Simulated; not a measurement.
# 2 structures of LiCd3: ranking of polymorphs by energy from a Python script

Which structure of LiCd3 is lowest? A script is to give a ranking of polymorphs by energy; the system is 2 structures of LiCd3.

All numbers are computed with the Python package of the program. Level of theory: DFT r2SCAN, plane waves, PAW.

## (1) Starting point

LiCd3 P-6m2: It takes space group P-6m2 (No. 187, hexagonal). The conventional cell has a = 3.096 Å, b = 3.096 Å, c = 9.707 Å, α = 90.00°, β = 90.00°, γ = 120.00°. Around Li (site symmetry -6m2) lie 6 Cd at 2.89 Å and 6 Li at 3.10 Å. Cd (site symmetry -6m2) has 12 Cd at 3.10 to 3.14 Å as nearest neighbours. Around Cd (site symmetry 3m) lie 3 Li at 2.89 Å and 9 Cd at 3.10 to 3.14 Å.

LiCd3 Fm-3m: Symmetry: Fm-3m, No. 225, cubic system. Conventional cell: a = 6.793 Å, b = 6.793 Å, c = 6.793 Å, α = 90.00°, β = 90.00°, γ = 90.00°. Around Li (site symmetry m-3m) lie 8 Cd at 2.94 Å. Around Cd (site symmetry -43m) lie 4 Li at 2.94 Å and 4 Cd at 2.94 Å. Cd (site symmetry m-3m) has 8 Cd at 2.94 Å as nearest neighbours.

No structure file is read: the coordinates are typed or built in the script.

## (2) The script

File polymorphs_licd3.py:

```python
import warnings

import dft as az
import numpy as np
import spglib

PHASES = {
    'P-6m2': (
        [(3.095534, 0.0, 0.0), (-1.547767, 2.680811, 0.0), (0.0, 0.0, 9.706634)],
        [
            ('Li', (0.0, 0.0, 0.0)),
            ('Cd', (0.0, 0.0, 0.5)),
            ('Cd', (2 / 3, 1 / 3, 0.234518)),
            ('Cd', (2 / 3, 1 / 3, 0.765482)),
        ],
    ),
    'Fm-3m': (
        [(0.0, 3.396711, 3.396711), (3.396711, 0.0, 3.396711), (3.396711, 3.396711, 0.0)],
        [
            ('Li', (0.0, 0.0, 0.0)),
            ('Cd', (0.25, 0.25, 0.25)),
            ('Cd', (0.75, 0.75, 0.75)),
            ('Cd', (0.5, 0.5, 0.5)),
        ],
    ),
}


def build(vectors, sites):
    crystal = az.Crystal(lattice=az.Lattice.of(vectors))
    for symbol, position in sites:
        crystal = crystal.atom(symbol, position)
    return crystal


def solve(name, crystal):
    calc = (
        crystal.calculation()
        .functional('r2scan')
        .basis(600)
        .scf(tolerance=1e-10)
        .kpoints(spacing=0.16)
        .occupations('fermi_dirac', width=0.1)
        .stress()
        .band_table()
    )
    calc = calc.relax(force_tolerance=0.01, cell=True)
    return calc.run(threads=1, backend='cpu')


def pressure_gpa(outcome):
    return float(np.trace(outcome.report['stress_gpa']) / 3)


def space_group(outcome):
    sites = outcome.report['lattice']['sites']
    kinds = sorted({site['symbol'] for site in sites})
    cell = (outcome.lattice.cell_ang, [site['position_frac'] for site in sites], [kinds.index(site['symbol']) for site in sites])
    return spglib.get_spacegroup(cell, symprec=0.01)

warnings.simplefilter('ignore', az.DeckWarning)

phases = {name: build(*cell) for name, cell in PHASES.items()}

done = {}
for name, crystal in phases.items():
    try:
        done[name] = solve(name, crystal)
    except az.NonConvergedError as error:
        print(name, 'did not converge:', str(error)[:120])

energy = {name: o.report['energy_sigma0_ev'] / len(o.lattice.sites) for name, o in done.items()}
lowest = min(energy.values())
rows = [(name, len(o.lattice.sites), 1000 * (energy[name] - lowest), pressure_gpa(o), space_group(o)) for name, o in done.items()]
rows.sort(key=lambda row: row[2])
print('     phase       atoms  dE (meV/atom)     P (GPa)  space group')
for row in rows:
    print(f'{str(row[0]):>10}  {row[1]:10d}  {row[2]:13.1f}  {row[3]:10.2f}  {str(row[4]):>11}')
```

## (3) What the engine is handed

The package turns the script's settings into the engine's input (first run):

```yaml
crystal:
  lattice:
    - [3.095534, 0.0, 0.0]
    - [-1.547767, 2.680811, 0.0]
    - [0.0, 0.0, 9.706634]
  atoms:
    - { symbol: Li, position: [0.0, 0.0, 0.0] }
    - { symbol: Cd, position: [0.0, 0.0, 0.5] }
    - { symbol: Cd, position: [0.6666666666666666, 0.3333333333333333, 0.234518] }
    - { symbol: Cd, position: [0.6666666666666666, 0.3333333333333333, 0.765482] }
basis:
  ecutwfc: 600.0
kpoints:
  mp_grid:
    kspacing: 0.16
hamiltonian:
  xc: r2scan
scf:
  convergence:
    dr2_threshold: 1.0e-10
  occupations:
    method: fermi_dirac
    width: 0.1
relax:
  f_tol: 0.01
  cell: {}
output:
  stress: true
  eigenvalues: true
```

## (4) Launch

Launch:

```
$ python polymorphs_licd3.py
```

The program printed:

```text
     phase       atoms  dE (meV/atom)     P (GPa)  space group
     Fm-3m           4            0.0        0.05  Fm-3m (225)
     P-6m2           4           63.7        0.02  P-6m2 (187)
```

It took 3.1 min on 1 thread of Intel Xeon Platinum 8488C (Sapphire Rapids), shared host; peak memory 0.88 GiB.

## (5) Inputs of later runs

The engine's inputs for the other runs:

Run 2, against run 1:

```diff
@@ -3,3 +3,3 @@
-    - [3.095534, 0.0, 0.0]
-    - [-1.547767, 2.680811, 0.0]
-    - [0.0, 0.0, 9.706634]
+    - [0.0, 3.396711, 3.396711]
+    - [3.396711, 0.0, 3.396711]
+    - [3.396711, 3.396711, 0.0]
@@ -8,3 +8,3 @@
-    - { symbol: Cd, position: [0.0, 0.0, 0.5] }
-    - { symbol: Cd, position: [0.6666666666666666, 0.3333333333333333, 0.234518] }
-    - { symbol: Cd, position: [0.6666666666666666, 0.3333333333333333, 0.765482] }
+    - { symbol: Cd, position: [0.25, 0.25, 0.25] }
+    - { symbol: Cd, position: [0.75, 0.75, 0.75] }
+    - { symbol: Cd, position: [0.5, 0.5, 0.5] }
```

## (6) What each run gave

From the records of these 2 runs:

```tsv
run	space group at the end	energy from run 2 (meV/atom)	final volume (Å³/atom)	pressure (GPa)	SCF cycles in all	CPU time (s)
1	P-6m2	63.74	20.08	0.02	38	160
2	Fm-3m	0.00	19.60	0.05	12	27
```

Energies are extrapolated to zero smearing width, as in the script. 

## (7) Path of the relaxation of run 1

Relaxation path:

| step | energy from step 1 (eV/cell) | largest force component (eV/Å) | pressure (GPa) | volume (Å³) |
| --- | --- | --- | --- | --- |
| 1 | 0.0000 | 0.0190 | -0.15 | 80.55 |
| 2 | -0.0004 | 0.0042 | 0.06 | 80.25 |
| 3 | -0.0005 | 0.0011 | 0.02 | 80.30 |
| 4 | -0.0004 | 0.0010 | 0.02 | 80.30 |

Step 1 is the start. Step 4 repeats the geometry before it on a plane-wave basis chosen anew for that cell, so its energy need not be comparable with the rows above.

|  | before | after | change |
| --- | --- | --- | --- |
| a (Å) | 3.096 | 3.097 | +0.1 % |
| b (Å) | 3.096 | 3.097 | +0.1 % |
| c (Å) | 9.707 | 9.666 | -0.4 % |
| volume (Å³/atom) | 20.14 | 20.08 | -0.3 % |
| shortest distance (Å) | 2.894 | 2.892 | -0.1 % |
| space group (0.01 Å) | P-6m2 | P-6m2 | same |

Forces and stress were held to the start's 12 operations: a distortion of lower symmetry was not tested.

## (8) The relaxation of run 2, step by step

Relaxation path:

```csv
step,energy from step 1 (eV/cell),largest force component (eV/Å),pressure (GPa),volume (Å³)
1,0.0000,0.0000,0.05,78.38
2,0.0000,0.0000,0.05,78.38
```

Step 1 is the start. Step 2 repeats the geometry before it on a plane-wave basis chosen anew for that cell, so its energy need not be comparable with the rows above.

Lengths and angles in the start's conventional setting:

|  | before | after | change |
| --- | --- | --- | --- |
| a (Å) | 6.793 | 6.793 | 0.0 % |
| b (Å) | 6.793 | 6.793 | 0.0 % |
| c (Å) | 6.793 | 6.793 | 0.0 % |
| volume (Å³/atom) | 19.60 | 19.60 | 0.0 % |
| shortest distance (Å) | 2.942 | 2.942 | 0.0 % |
| space group (0.01 Å) | Fm-3m | Fm-3m | same |

Forces and stress were held to the start's 48 operations: a distortion of lower symmetry was not tested.

## (9) Results

| quantity | value |
| --- | --- |
| runs compared | 2 |
| lowest | run 2 (Fm-3m) |
| next above it by | 63.7 meV/atom |
| moves of the relaxation of run 1 | 2 |
| energy gained in run 1 (ahead of the last change of basis) | 0.1 meV/atom |
| last largest force component of run 1 | 0.0010 eV/Å |
| relaxed conventional cell of run 1 | a = 3.097 Å, b = 3.097 Å, c = 9.666 Å, α = 90.00°, β = 90.00°, γ = 120.00° |
| space group at the end of run 1 | P-6m2 |
| moves of the relaxation of run 2 | 0 |
| energy gained in run 2 | 0.0 meV/atom |
| last largest force component of run 2 | 0.0000 eV/Å |

By space group at the end of each run: Fm-3m (+0 meV an atom, 19.6 Å³) and P-6m2 (+64 meV an atom, 20.1 Å³). In run 1, the volume shrank by 0.3 % over 2 moves, and the space group stayed P-6m2. Run 2: After 0 moves the largest shift is 0.000 Å. The start was already close to the minimum. Notes:
- Pressure is positive in compression.
- The ranking holds among these structures alone, at zero temperature; the ground state may be another structure. Differences under 10 to 15 meV an atom lie within the error of mesh and functional. Whether this is the phase that is stable at ambient conditions was not tested.
